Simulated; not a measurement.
# CoIr: the cost of one run

Computed with an electronic-structure code (DFT PBE, scalar-relativistic, plane waves, PAW, unless a step's input says otherwise).

## (1) Starting point

Symmetry: R-3m, No. 166, trigonal system. The conventional cell has a = 2.648 Å, b = 2.648 Å, c = 12.494 Å, α = 90.00°, β = 90.00°, γ = 120.00°. Around Co (site symmetry -3m) lie 6 Ir at 2.58 Å and 6 Co at 2.65 Å. Ir (site symmetry -3m) has 6 Co at 2.58 Å and 6 Ir at 2.65 Å as nearest neighbours.

As a file:

```
Co Ir
1.0
     1.32421    0.76453    4.16478
    -1.32421    0.76453    4.16478
     0.00000   -1.52907    4.16478
Co Ir
1 1
Direct
  0.00000 0.00000 0.00000
  0.50000 0.50000 0.50000
```

The start is a polymorph listed in a database, not an invented cell.

## (2) Probe: one point on a coarse mesh

input.yaml reads:

```yaml
crystal:
  lattice:
    - [1.32421195, 0.76453412, 4.16477537]
    - [-1.32421195, 0.76453412, 4.16477537]
    - [0.0, -1.52906825, 4.16477537]
  atoms:
    - { symbol: Co, position: [0.0, 0.0, 0.0], spin: 3.0 }
    - { symbol: Ir, position: [0.5, 0.5, 0.5] }
basis:
  ecutwfc: 420
kpoints:
  mp_grid: { grid: [6, 6, 6] }
hamiltonian:
  xc: pbe
scf:
  occupations: { method: gaussian, width: 0.1 }
  lower_state_search: "off"
output:
  forces: true
  stress: true
  eigenvalues: true
  populations: true
magnetization:
  spin_polarized: true
```

Command:

```sh
dft run input.yaml --threads 1 --pin off --max-ram 2560MiB --backend cpu --events-out ev --progress --plain --runs-dir out
```

**Question.** How long does this run take on 1 thread of Intel Xeon Platinum 8375C at 2.90GHz (Ice Lake), shared host, and how much memory does it need?

About 4.2 s, with a peak of 0.36 GiB.
